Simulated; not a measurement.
# SnSe: one atom moved over a plane, part 2 of 2

Aim: for SnSe, map the energy of atom 1 (Sn) over a plane.

DFT LDA, scalar-relativistic, plane waves, PAW. Earlier steps stand in the parts before.

**14. At p = 0.000, q = -0.300**

Contents of input.yaml:

```yaml
crystal:
  lattice:
    - [4.1898989384, 0.0, 0.0]
    - [0.0, 4.1898989384, 0.0]
    - [0.0, 0.0, 10.9796229033]
  atoms:
    - { symbol: Sn, position: [0.5, 0.0, 0.3508399917] }
    - { symbol: Sn, position: [0.0, 0.5, 0.6218366655] }
    - { symbol: Se, position: [0.5, 0.0, 0.6217782147] }
    - { symbol: Se, position: [0.0, 0.5, 0.3782217853] }
basis:
  ecutwfc: 420
kpoints:
  mp_grid: { grid: [6, 6, 4] }
hamiltonian:
  xc: lda
scf:
  occupations: { method: gaussian, width: 0.05 }
output:
  forces: true
  stress: true
  eigenvalues: true
```

Run with:

```
$ dft run input.yaml --threads 2 --pin off --max-ram 5120MiB --backend cpu --events-out ev --progress --plain --runs-dir out
```

Standard output, cut to the lines that bear on the results:

```text
[...]
SCF converged after 8 iterations
Free energy (F): -22526.600002 eV
[...]
E sigma→0 (E₀):  -22526.600002 eV
Fermi energy:    3.370140 eV
[...]
--- Forces (eV/Å), atoms counted from 1 ---
  atom   1  Sn    -0.00000000     0.00000000     1.09847925
  atom   2  Sn    -0.00000000     0.00000000     0.07074781
  atom   3  Se     0.00000000     0.00000000    -0.88756033
  atom   4  Se     0.00000000     0.00000000    -0.28165407
[...]
--- Stress (GPa, compression-positive) ---
       -0.845506       0.000000       0.000000
        0.000000      -0.845506       0.000000
        0.000000       0.000000      -2.100054
  P = ⅓ Tr σ = -1.2637 GPa (-12.637 kbar)
--- Band table (eV; the first three rows and the last of 30) ---
[...]
```

Wall time 9.1 s (2 threads of Intel Xeon at 2.70GHz, shared host); peak memory 0.49 GiB.

**15. At p = 0.000, q = 0.300**

input.yaml, as its differences from that of step 14:

```diff
@@ -6,3 +6,3 @@
   atoms:
-    - { symbol: Sn, position: [0.5, 0.0, 0.3508399917] }
+    - { symbol: Sn, position: [0.5, 0.0, 0.4054866773] }
     - { symbol: Sn, position: [0.0, 0.5, 0.6218366655] }
```

Run with:

```
$ dft run input.yaml --threads 2 --pin off --max-ram 5120MiB --backend cpu --events-out ev --progress --plain --runs-dir out
```

Standard output, cut to the lines that bear on the results:

```text
Warning: RAYON_NUM_THREADS=2 ignored (pool sized by the plan → 2); use --threads N
[...]
Pseudopotentials: kind: paw
Pseudopotential: Sn, paw, valence charge 14, recommended cutoff 420 eV (normal), Sn.paw
Pseudopotential: Se, paw, valence charge 16, recommended cutoff 420 eV (normal), Se.paw
Functional definition: SPW92
[...]
Crystal: 4 atoms, lattice volume = 192.750 Å³
Basis set: ecut = 420 eV, 3721 PW (Γ)
Bands: 36, of which v1, the nominal top of the filled ones, is band 30 counted from 1 (29 counted from 0)
Symmetry: 8 space group operations
Space group: P4mm (ITA 99), of the structure as read, at distance tolerance 5.8e-5 Å
k-points: 30 of 144 (time reversal used)
[...]
SCF iter   1: F=—  HF=-22526.393558 eV  |F-HF|=—  |Δ(HF+E_count)|=         —  Δρ=4.36e-3  dr2=5.20e-2  ethr=1.77e-3  ⟨swp⟩=7.4  Hψ=4849  notcnv=0
[...]
SCF iter   7: F=-22526.376567 eV  HF=-22526.376567 eV  |F-HF|=4.29e-8  |Δ(HF+E_count)|=   6.07e-7  Δρ=6.88e-6  dr2=9.34e-8  ethr=1.67e-10  ⟨swp⟩=6.8  Hψ=5282  notcnv=0
[...]
SCF converged after 7 iterations
Free energy (F): -22526.376567 eV
[...]
E sigma→0 (E₀):  -22526.376567 eV
Fermi energy:    3.430769 eV
[...]
--- Forces (eV/Å), atoms counted from 1 ---
  atom   1  Sn     0.00000000     0.00000000    -3.39543406
  atom   2  Sn    -0.00000000     0.00000000    -0.05396228
  atom   3  Se    -0.00000000     0.00000000     3.06922970
  atom   4  Se     0.00000000     0.00000000     0.38010849
[...]
--- Stress (GPa, compression-positive) ---
        0.495726       0.000000       0.000000
        0.000000       0.495726       0.000000
        0.000000       0.000000       5.851414
  P = ⅓ Tr σ = 2.2810 GPa (22.810 kbar)
--- Band table (eV; the first three rows and the last of 30) ---
[...]
```

Run time: 9 s. Hardware: 2 threads of Intel Xeon at 2.70GHz, shared host; peak memory 0.49 GiB.

**16. Point p = -0.300, q = -0.300**

input.yaml, as its differences from that of step 15:

```diff
@@ -6,3 +6,3 @@
   atoms:
-    - { symbol: Sn, position: [0.5, 0.0, 0.4054866773] }
+    - { symbol: Sn, position: [0.4283992277, 0.0, 0.3508399917] }
     - { symbol: Sn, position: [0.0, 0.5, 0.6218366655] }
```

Run with:

```
$ dft run input.yaml --threads 2 --pin off --max-ram 5120MiB --backend cpu --events-out ev --progress --plain --runs-dir out
```

Standard output, cut to the lines that bear on the results:

```text
Warning: RAYON_NUM_THREADS=2 ignored (pool sized by the plan → 2); use --threads N
[...]
Pseudopotentials: kind: paw
Pseudopotential: Sn, paw, valence charge 14, recommended cutoff 420 eV (normal), Sn.paw
Pseudopotential: Se, paw, valence charge 16, recommended cutoff 420 eV (normal), Se.paw
Functional definition: SPW92
[...]
Crystal: 4 atoms, lattice volume = 192.750 Å³
Basis set: ecut = 420 eV, 3721 PW (Γ)
Bands: 36, of which v1, the nominal top of the filled ones, is band 30 counted from 1 (29 counted from 0)
Symmetry: 2 space group operations
Space group: Pm (ITA 6), of the structure as read, at distance tolerance 5.8e-5 Å
k-points: 56 of 144 (time reversal used)
[...]
SCF iter   1: F=—  HF=-22526.597367 eV  |F-HF|=—  |Δ(HF+E_count)|=         —  Δρ=4.50e-3  dr2=8.39e-2  ethr=1.77e-3  ⟨swp⟩=7.3  Hψ=8571  notcnv=0  defer=2
[...]
SCF iter   8: F=-22526.574095 eV  HF=-22526.574095 eV  |F-HF|=2.65e-9  |Δ(HF+E_count)|=   6.22e-8  Δρ=2.63e-6  dr2=1.14e-8  ethr=1.67e-10  ⟨swp⟩=8.1  Hψ=8613  notcnv=0
[...]
SCF converged after 8 iterations
Free energy (F): -22526.574095 eV
[...]
E sigma→0 (E₀):  -22526.574095 eV
Fermi energy:    3.447909 eV
[...]
--- Forces (eV/Å), atoms counted from 1 ---
  atom   1  Sn     0.31107838     0.00000000     0.98390628
  atom   2  Sn    -0.10826957     0.00000000     0.13687197
  atom   3  Se     0.05937962     0.00000000    -0.85521010
  atom   4  Se    -0.26219689     0.00000000    -0.26555082
[...]
--- Stress (GPa, compression-positive) ---
       -0.189614       0.000000      -0.186268
        0.000000      -0.474274       0.000000
       -0.186267       0.000000      -1.852116
  P = ⅓ Tr σ = -0.8387 GPa (-8.387 kbar)
--- Band table (eV; the first three rows and the last of 56) ---
[...]
```

Run time: 14 s. Hardware: 2 threads of Intel Xeon at 2.70GHz, shared host; peak memory 0.59 GiB.

**17. p = -0.300, q = 0.300**

input.yaml, as its differences from that of step 16:

```diff
@@ -6,3 +6,3 @@
   atoms:
-    - { symbol: Sn, position: [0.4283992277, 0.0, 0.3508399917] }
+    - { symbol: Sn, position: [0.4283992277, 0.0, 0.4054866773] }
     - { symbol: Sn, position: [0.0, 0.5, 0.6218366655] }
```

Run with:

```
$ dft run input.yaml --threads 2 --pin off --max-ram 5120MiB --backend cpu --events-out ev --progress --plain --runs-dir out
```

Standard output, cut to the lines that bear on the results:

```text
[...]
SCF converged after 8 iterations
Free energy (F): -22526.339150 eV
[...]
E sigma→0 (E₀):  -22526.339150 eV
Fermi energy:    3.425299 eV
[...]
--- Forces (eV/Å), atoms counted from 1 ---
  atom   1  Sn     0.37570797     0.00000000    -3.19198230
  atom   2  Sn    -0.21667947     0.00000000     0.02123288
  atom   3  Se     0.32579177     0.00000000     2.82888626
  atom   4  Se    -0.48481808     0.00000000     0.34183527
[...]
--- Stress (GPa, compression-positive) ---
        1.053976       0.000000       0.335969
        0.000000       1.020801       0.000000
        0.335969       0.000000       5.535437
  P = ⅓ Tr σ = 2.5367 GPa (25.367 kbar)
--- Band table (eV; the first three rows and the last of 56) ---
[...]
```

It took 14 s on 2 threads of Intel Xeon at 2.70GHz, shared host; peak memory 0.59 GiB.

**18. Results of the scan**

Energy above the undisturbed cell in eV/cell; points alike by symmetry are filled in, and a dash was not computed:

| p \ q | -0.600 | -0.300 | 0.000 | 0.300 | 0.600 |
| --- | --- | --- | --- | --- | --- |
| -0.600 | 0.693 | 0.494 | 0.405 | 0.746 | 2.327 |
| -0.300 | 0.563 | 0.224 | 0.053 | 0.459 | 2.494 |
| 0.000 | 0.575 | 0.198 | 0.000 | 0.422 | 2.620 |
| 0.300 | 0.563 | 0.224 | 0.053 | 0.459 | 2.494 |
| 0.600 | 0.693 | 0.494 | 0.405 | 0.746 | 2.327 |

Pressure in GPa:

| p \ q | -0.600 | -0.300 | 0.000 | 0.300 | 0.600 |
| --- | --- | --- | --- | --- | --- |
| -0.600 | -0.8 | 0.4 | 1.6 | 3.4 | 7.0 |
| -0.300 | -1.9 | -0.8 | 0.4 | 2.5 | 7.2 |
| 0.000 | -2.2 | -1.3 | 0.0 | 2.3 | 7.3 |
| 0.300 | -1.9 | -0.8 | 0.4 | 2.5 | 7.2 |
| 0.600 | -0.8 | 0.4 | 1.6 | 3.4 | 7.0 |

Gap on the mesh in eV:

| p \ q | -0.600 | -0.300 | 0.000 | 0.300 | 0.600 |
| --- | --- | --- | --- | --- | --- |
| -0.600 | 0.00 | 0.51 | 0.89 | 0.83 | 0.47 |
| -0.300 | 0.00 | 0.62 | 1.28 | 1.13 | 0.45 |
| 0.000 | 0.00 | 0.73 | 1.46 | 1.10 | 0.44 |
| 0.300 | 0.00 | 0.62 | 1.28 | 1.13 | 0.45 |
| 0.600 | 0.00 | 0.51 | 0.89 | 0.83 | 0.47 |

Where the gap reads zero, the mesh chosen for the insulator is on the coarse side.

**19. Results**

What follows sums up all 2 parts.

| quantity | value |
| --- | --- |
| highest point | 2.620 eV/cell at (p, q) = (0.000, 0.600) |
| lowest point away from the origin | 0.053 eV/cell at (-0.300, 0.000) |

In words: No computed point lies below the origin. Read as harmonic, the points at ±0.300 Å give force constants of 1.18 eV/Å² along p and 6.89 eV/Å² along q: the atom moves more easily along p. The gap on the mesh runs from 0.00 to 1.46 eV over the map. The cell holds empty space of several Å, a single layer or slab in vacuum, so volume, pressure and the long edge depend on that space.

Spin-orbit coupling is left out, though the cell holds Sn; it can move the gap.
